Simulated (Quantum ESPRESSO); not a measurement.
# CoMo (P-6m2) in Quantum ESPRESSO: equation of state

Aim: energy against volume of CoMo in PBEsol, for its equilibrium volume and stiffness.

Everything below comes from runs of Quantum ESPRESSO 7.5. Logs are shortened: lines on timing, memory, paths and dates and some standing lists are left out, and cuts for length are marked.

## Step 1: The structure

It takes space group P-6m2 (No. 187, hexagonal). Conventional cell: a = 2.695 Å, b = 2.695 Å, c = 4.184 Å, α = 90.00°, β = 90.00°, γ = 120.00°. Around Mo (site symmetry -6m2) lie 6 Co at 2.61 Å and 6 Mo at 2.69 Å. Around Co (site symmetry -6m2) lie 6 Mo at 2.61 Å and 6 Co at 2.69 Å.

The cell comes from a database or a generator and needn't be the stable form of this composition.

## Step 2: Single point, PBEsol, collinear spin, ferromagnetic start, 12.37 Å³/atom

The input, pw.in:

```
&CONTROL
  calculation = 'scf'
  prefix = 'pwscf'
  outdir = './tmp'
  pseudo_dir = './pseudo'
  tprnfor = .true.
  tstress = .true.
  disk_io = 'nowf'
/
&SYSTEM
  ibrav = 0
  nat = 2
  ntyp = 2
  ecutwfc = 56
  ecutrho = 448
  nbnd = 26
  occupations = 'smearing'
  smearing = 'fd'
  degauss = 0.00367493
  nspin = 2
  starting_magnetization(1) = 0.0714
  starting_magnetization(2) = 0.1176
/
&ELECTRONS
  conv_thr = 4d-10
  electron_maxstep = 120
  mixing_beta = 0.3
/
ATOMIC_SPECIES
Mo    95.9500 mo_pbesol_v1.uspp.F.UPF
Co    58.9332 co_pbesol_v1.2.uspp.F.UPF
CELL_PARAMETERS angstrom
   2.6399139400    0.0000000000    0.0000000000
  -1.3199569700    2.2862325358    0.0000000000
   0.0000000000    0.0000000000    4.0982140770
ATOMIC_POSITIONS crystal
Mo     0.3333333333    0.6666666667    0.0000000000
Co     0.6666666667    0.3333333333    0.5000000000
K_POINTS automatic
11 11 7 0 0 0
```

Potentials or basis: GBRV 1.5 PBEsol.

Run with:

```sh
> OMP_NUM_THREADS=1 mpirun -n 2 pw.x -nk 2 -in pw.in > pw.out
```

pw.out:

```text
This program is part of the open-source Quantum ESPRESSO suite
     for quantum simulation of materials; please cite
[... 6 lines left out ...]
     using ibrav=0 with symmetry is DISCOURAGED, use correct ibrav instead

     K-points division:     npool     =       2
     Subspace diagonalization in iterative solution of the eigenvalue problem:
     a serial algorithm will be used

     G-vector sticks info
     --------------------
     sticks:   dense  smooth     PW     G-vecs:    dense   smooth      PW
     Sum         769     379    121                26633     9427    1701

     Using Slab Decomposition

     bravais-lattice index     =            0
     lattice parameter (alat)  =       4.9887  a.u.
     unit-cell volume          =     166.9173 (a.u.)^3
     number of atoms/cell      =            2
     number of atomic types    =            2
     number of electrons       =        31.00
     number of Kohn-Sham states=           26
     kinetic-energy cutoff     =      56.0000  Ry
     charge density cutoff     =     448.0000  Ry
     scf convergence threshold =      4.0E-10
     mixing beta               =       0.3000
     number of iterations used =            8  plain     mixing
     Exchange-correlation= SLA  PW   PSX  PSC
                           (   1   4  10   8   0   0   0)

     celldm(1)=   4.988714  celldm(2)=   0.000000  celldm(3)=   0.000000
     celldm(4)=   0.000000  celldm(5)=   0.000000  celldm(6)=   0.000000

     crystal axes: (cart. coord. in units of alat)
               a(1) = (   1.000000   0.000000   0.000000 )
               a(2) = (  -0.500000   0.866025   0.000000 )
               a(3) = (   0.000000   0.000000   1.552404 )

     reciprocal axes: (cart. coord. in units 2 pi/alat)
               b(1) = (  1.000000  0.577350 -0.000000 )
               b(2) = (  0.000000  1.154701  0.000000 )
               b(3) = (  0.000000 -0.000000  0.644162 )

     PseudoPot. # 1 for Mo read from file:
     mo_pbesol_v1.uspp.F.UPF
     Pseudo is Ultrasoft + core correction, Zval = 14.0
     Generated by new atomic code, or converted to UPF format
     Using radial grid of  889 points,  6 beta functions with:
                l(1) =   0
                l(2) =   0
                l(3) =   1
                l(4) =   1
                l(5) =   2
                l(6) =   2
     Q(r) pseudized with  6 coefficients,  rinner =    1.000   1.000   1.000
                                                       1.000   1.000

     PseudoPot. # 2 for Co read from file:
     co_pbesol_v1.2.uspp.F.UPF
     Pseudo is Ultrasoft + core correction, Zval = 17.0
     Generated by new atomic code, or converted to UPF format
     Using radial grid of  863 points,  6 beta functions with:
                l(1) =   0
                l(2) =   0
                l(3) =   1
                l(4) =   1
                l(5) =   2
                l(6) =   2
     Q(r) pseudized with  8 coefficients,  rinner =    1.200   1.200   1.200
                                                       1.200   1.200

     atomic species   valence    mass     pseudopotential
     Mo               14.00    95.95000     Mo( 1.00)
     Co               17.00    58.93320     Co( 1.00)

     Starting magnetic structure
     atomic species   magnetization
     Mo              0.071
     Co              0.118

     12 Sym. Ops. (no inversion) found

   Cartesian axes

     site n.     atom                  positions (alat units)
         1        Mo     tau(   1) = (  -0.0000000   0.5773503   0.0000000  )
         2        Co     tau(   2) = (   0.5000000   0.2886751   0.7762022  )

     number of k points=    64  Fermi-Dirac smearing, width (Ry)=  0.0037
                       cart. coord. in units 2pi/alat
        k(    1) = (   0.0000000   0.0000000   0.0000000), wk =   0.0011806
        k(    2) = (   0.0000000   0.0000000   0.0920231), wk =   0.0023613
        k(    3) = (   0.0000000   0.0000000   0.1840463), wk =   0.0023613
        k(    4) = (   0.0000000   0.0000000   0.2760694), wk =   0.0023613
        k(    5) = (   0.0000000   0.1049728   0.0000000), wk =   0.0070838
        k(    6) = (   0.0000000   0.1049728   0.0920231), wk =   0.0141677
[... 56 lines left out ...]
        k(   63) = (   0.2727273   0.5773503   0.1840463), wk =   0.0141677
        k(   64) = (   0.2727273   0.5773503   0.2760694), wk =   0.0141677

     Dense  grid:    26633 G-vectors     FFT dimensions: (  36,  36,  54)

     Smooth grid:     9427 G-vectors     FFT dimensions: (  24,  24,  40)

     Check: negative core charge=   -0.000020
     Generating pointlists ...
     new r_m :   0.3990 (alat units)  1.9907 (a.u.) for type    1
     new r_m :   0.3990 (alat units)  1.9907 (a.u.) for type    2

     Initial potential from superposition of free atoms

     starting charge      29.9990, renormalised to      31.0000
     Starting wfcs are   26 randomized atomic wfcs

     Self-consistent Calculation

     iteration #  1     ecut=    56.00 Ry     beta= 0.30
     Davidson diagonalization with overlap
     ethr =  1.00E-02,  avg # of iterations =  5.1

     total energy              =    -433.78713860 Ry
     estimated scf accuracy    <      10.07410089 Ry

     total magnetization       =     0.76 Bohr mag/cell
     absolute magnetization    =     0.87 Bohr mag/cell

     iteration #  2     ecut=    56.00 Ry     beta= 0.30
     Davidson diagonalization with overlap
     ethr =  1.00E-02,  avg # of iterations =  2.1

     total energy              =    -436.95294289 Ry
     estimated scf accuracy    <      19.93593313 Ry

     total magnetization       =     0.22 Bohr mag/cell
     absolute magnetization    =     0.24 Bohr mag/cell

     iteration #  3     ecut=    56.00 Ry     beta= 0.30
     Davidson diagonalization with overlap
     ethr =  1.00E-02,  avg # of iterations =  1.8

     negative rho (up, down):  2.835E-06 1.126E-05

     total energy              =    -436.70573326 Ry
     estimated scf accuracy    <       3.46570335 Ry

     total magnetization       =     0.41 Bohr mag/cell
     absolute magnetization    =     0.45 Bohr mag/cell

     iteration #  4     ecut=    56.00 Ry     beta= 0.30
     Davidson diagonalization with overlap
     ethr =  1.00E-02,  avg # of iterations =  1.4

     total energy              =    -436.75892810 Ry
     estimated scf accuracy    <      13.78420705 Ry

     total magnetization       =     0.60 Bohr mag/cell
     absolute magnetization    =     0.63 Bohr mag/cell

     iteration #  5     ecut=    56.00 Ry     beta= 0.30
     Davidson diagonalization with overlap
     ethr =  1.00E-02,  avg # of iterations =  1.0
[... 147 lines left out ...]
     iteration # 20     ecut=    56.00 Ry     beta= 0.30
     Davidson diagonalization with overlap
     ethr =  2.76E-11,  avg # of iterations =  2.7

     total energy              =    -437.58360930 Ry
     estimated scf accuracy    <          2.5E-09 Ry

     total magnetization       =     0.40 Bohr mag/cell
     absolute magnetization    =     0.52 Bohr mag/cell

     iteration # 21     ecut=    56.00 Ry     beta= 0.30
     Davidson diagonalization with overlap
     ethr =  7.95E-12,  avg # of iterations =  2.5

     Magnetic moment per site  (integrated on atomic sphere of radius R)
     atom   1 (R=0.399)  charge= 11.3783  magn= -0.0263
     atom   2 (R=0.399)  charge= 15.8637  magn=  0.4545

     End of self-consistent calculation

     Number of k-points >= 100: set verbosity='high' to print the bands.

     the Fermi energy is    21.3930 ev

!    total energy              =    -437.58360934 Ry
     estimated scf accuracy    <          3.4E-10 Ry
     smearing contrib. (-TS)   =      -0.00134624 Ry
     internal energy E=F+TS    =    -437.58226310 Ry

     The total energy is F=E-TS. E is the sum of the following terms:
     one-electron contribution =    -178.04805356 Ry
     hartree contribution      =     110.82859174 Ry
     xc contribution           =     -51.67622540 Ry
     ewald contribution        =    -318.68657587 Ry

     total magnetization       =     0.40 Bohr mag/cell
     absolute magnetization    =     0.51 Bohr mag/cell

     convergence has been achieved in  21 iterations

     Forces acting on atoms (cartesian axes, Ry/au):

     atom    1 type  1   force =     0.00000000    0.00000000    0.00000000
     atom    2 type  2   force =    -0.00000000   -0.00000000    0.00000000

     Total force =     0.000000     Total SCF correction =     0.000000

     Computing stress (Cartesian axis) and pressure

          total   stress  (Ry/bohr**3)                   (kbar)     P=       88.47
   0.00055529   0.00000000   0.00000000           81.69        0.00        0.00
  -0.00000000   0.00055529  -0.00000000           -0.00       81.69       -0.00
   0.00000000   0.00000000   0.00069358            0.00        0.00      102.03

=------------------------------------------------------------------------------=
   JOB DONE.
=------------------------------------------------------------------------------=
```

Wall time 59 s (2 MPI ranks of Arm Neoverse V1, shared host); peak memory 0.26 GiB.

What came out:

| Quantity | Value |
| --- | --- |
| Free energy | -5953.6283 eV |
| Pressure | 8.8 GPa |
| Band gap on the k mesh | none (metal or under the smearing width) |
| Net moment | 0.40 μB per cell |
| Absolute moment | 0.51 μB per cell |
| Site moments | Mo -0.03; Co +0.45 μB |
| Valence electrons inside the program's atomic spheres | Mo 11.38; Co 15.86 |

## Step 3: Single point, PBEsol, collinear spin, ferromagnetic start, 12.63 Å³/atom

pw.in, as its differences from that of step 2:

```diff
@@ -32,5 +32,5 @@
 CELL_PARAMETERS angstrom
-   2.6399139400    0.0000000000    0.0000000000
-  -1.3199569700    2.2862325358    0.0000000000
-   0.0000000000    0.0000000000    4.0982140770
+   2.6585054958    0.0000000000    0.0000000000
+  -1.3292527479    2.3023332954    0.0000000000
+   0.0000000000    0.0000000000    4.1270756904
 ATOMIC_POSITIONS crystal
```

Potentials or basis: GBRV 1.5 PBEsol.

Run with:

```sh
> OMP_NUM_THREADS=1 mpirun -n 2 pw.x -nk 2 -in pw.in > pw.out
```

Wall time 60 s (2 MPI ranks of Arm Neoverse V1, shared host); peak memory 0.26 GiB.

It converged, with:

```
Free energy                                           : -5953.6479 eV
Pressure                                              : 3.0 GPa
Band gap on the k mesh                                : none (metal or under the smearing width)
Net moment                                            : 0.49 μB per cell
Absolute moment                                       : 0.65 μB per cell
Site moments                                          : Mo -0.04; Co +0.57 μB
Valence electrons inside the program's atomic spheres : Mo 11.40; Co 15.88
```

## Step 4: Single point, PBEsol, collinear spin, ferromagnetic start, 12.89 Å³/atom

pw.in, as its differences from that of step 3:

```diff
@@ -32,5 +32,5 @@
 CELL_PARAMETERS angstrom
-   2.6585054958    0.0000000000    0.0000000000
-  -1.3292527479    2.3023332954    0.0000000000
-   0.0000000000    0.0000000000    4.1270756904
+   2.6768405959    0.0000000000    0.0000000000
+  -1.3384202979    2.3182119578    0.0000000000
+   0.0000000000    0.0000000000    4.1555391808
 ATOMIC_POSITIONS crystal
```

Run with:

```sh
> OMP_NUM_THREADS=1 mpirun -n 2 pw.x -nk 2 -in pw.in > pw.out
```

Wall time 62 s (2 MPI ranks of Arm Neoverse V1, shared host); peak memory 0.26 GiB.

The run converged. Its results:

| Item | Value |
| --- | --- |
| Free energy | -5953.6491 eV |
| Pressure | -2.4 GPa |
| Band gap on the k mesh | none (metal or under the smearing width) |
| Net moment | 0.54 μB per cell |
| Absolute moment | 0.73 μB per cell |
| Site moments | Mo -0.05; Co +0.63 μB |
| Valence electrons inside the program's atomic spheres | Mo 11.43; Co 15.89 |

## Step 5: Single point, PBEsol, collinear spin, ferromagnetic start, 13.16 Å³/atom

pw.in, as its differences from that of step 4:

```diff
@@ -32,5 +32,5 @@
 CELL_PARAMETERS angstrom
-   2.6768405959    0.0000000000    0.0000000000
-  -1.3384202979    2.3182119578    0.0000000000
-   0.0000000000    0.0000000000    4.1555391808
+   2.6949279053    0.0000000000    0.0000000000
+  -1.3474639526    2.3338760273    0.0000000000
+   0.0000000000    0.0000000000    4.1836180000
 ATOMIC_POSITIONS crystal
```

Run with:

```sh
> OMP_NUM_THREADS=1 mpirun -n 2 pw.x -nk 2 -in pw.in > pw.out
```

Wall time 59 s (2 MPI ranks of Arm Neoverse V1, shared host); peak memory 0.26 GiB.

It converged, with:

```
Free energy                                           : -5953.6336 eV
Pressure                                              : -7.2 GPa
Band gap on the k mesh                                : none (metal or under the smearing width)
Net moment                                            : 0.57 μB per cell
Absolute moment                                       : 0.79 μB per cell
Site moments                                          : Mo -0.05; Co +0.68 μB
Valence electrons inside the program's atomic spheres : Mo 11.46; Co 15.90
```

## Step 6: Single point, PBEsol, collinear spin, ferromagnetic start, 13.42 Å³/atom

pw.in, as its differences from that of step 5:

```diff
@@ -32,5 +32,5 @@
 CELL_PARAMETERS angstrom
-   2.6949279053    0.0000000000    0.0000000000
-  -1.3474639526    2.3338760273    0.0000000000
-   0.0000000000    0.0000000000    4.1836180000
+   2.7127756301    0.0000000000    0.0000000000
+  -1.3563878150    2.3493326104    0.0000000000
+   0.0000000000    0.0000000000    4.2113248869
 ATOMIC_POSITIONS crystal
```

Potentials or basis: GBRV 1.5 PBEsol.

Run with:

```sh
> OMP_NUM_THREADS=1 mpirun -n 2 pw.x -nk 2 -in pw.in > pw.out
```

Wall time 62 s (2 MPI ranks of Arm Neoverse V1, shared host); peak memory 0.28 GiB.

It converged, with:

* Free energy: -5953.6030 eV
* Pressure: -11.5 GPa
* Band gap on the k mesh: none (metal or under the smearing width)
* Net moment: 0.60 μB per cell
* Absolute moment: 0.83 μB per cell
* Site moments: Mo -0.06; Co +0.71 μB
* Valence electrons inside the program's atomic spheres: Mo 11.48; Co 15.91

## Step 7: Single point, PBEsol, collinear spin, ferromagnetic start, 13.68 Å³/atom

pw.in, as its differences from that of step 6:

```diff
@@ -32,5 +32,5 @@
 CELL_PARAMETERS angstrom
-   2.7127756301    0.0000000000    0.0000000000
-  -1.3563878150    2.3493326104    0.0000000000
-   0.0000000000    0.0000000000    4.2113248869
+   2.7303915499    0.0000000000    0.0000000000
+  -1.3651957749    2.3645884444    0.0000000000
+   0.0000000000    0.0000000000    4.2386719187
 ATOMIC_POSITIONS crystal
```

Run with:

```sh
> OMP_NUM_THREADS=1 mpirun -n 2 pw.x -nk 2 -in pw.in > pw.out
```

It took 60 s on 2 MPI ranks of Arm Neoverse V1, shared host; peak memory 0.28 GiB.

Results (log left out):

```yaml
Free_energy: -5953.5590 eV
Pressure: -15.4 GPa
Band_gap_on_the_k_mesh: none (metal or under the smearing width)
Net_moment: 0.62 μB per cell
Absolute_moment: 0.88 μB per cell
Site_moments: Mo -0.07; Co +0.75 μB
Valence_electrons_inside_the_program's_atomic_spheres: Mo 11.50; Co 15.92
```

## Step 8: Single point, PBEsol, collinear spin, ferromagnetic start, 13.95 Å³/atom

pw.in, as its differences from that of step 7:

```diff
@@ -32,5 +32,5 @@
 CELL_PARAMETERS angstrom
-   2.7303915499    0.0000000000    0.0000000000
-  -1.3651957749    2.3645884444    0.0000000000
-   0.0000000000    0.0000000000    4.2386719187
+   2.7477830477    0.0000000000    0.0000000000
+  -1.3738915238    2.3796499234    0.0000000000
+   0.0000000000    0.0000000000    4.2656705569
 ATOMIC_POSITIONS crystal
```

Run with:

```sh
> OMP_NUM_THREADS=1 mpirun -n 2 pw.x -nk 2 -in pw.in > pw.out
```

Wall time 58 s (2 MPI ranks of Arm Neoverse V1, shared host); peak memory 0.28 GiB.

The run converged. Its results:

```
Free energy                                           : -5953.5029 eV
Pressure                                              : -18.8 GPa
Band gap on the k mesh                                : none (metal or under the smearing width)
Net moment                                            : 0.64 μB per cell
Absolute moment                                       : 0.93 μB per cell
Site moments                                          : Mo -0.08; Co +0.78 μB
Valence electrons inside the program's atomic spheres : Mo 11.53; Co 15.93
```

## Step 9: Equation of state, PBEsol, collinear spin, ferromagnetic start

Potentials or basis: GBRV 1.5 PBEsol.

No new run: the results of the series are fitted here.

Results:

```
Equilibrium volume                        : 12.78 Å³/atom
Bulk modulus at fixed shape and positions : 258 GPa
Pressure derivative of the bulk modulus   : 4.2
```

Energy against volume, from the lowest point:
```csv
volume (Å³/atom),energy (meV/atom)
12.367,10.40
12.630,0.60
12.894,0.00
13.157,7.75
13.420,23.03
13.683,45.05
13.946,73.09
```

Caveat: the cell was scaled at fixed shape and fractional positions, which overstates the stiffness of a crystal with free parameters, most of all of layers and chains.
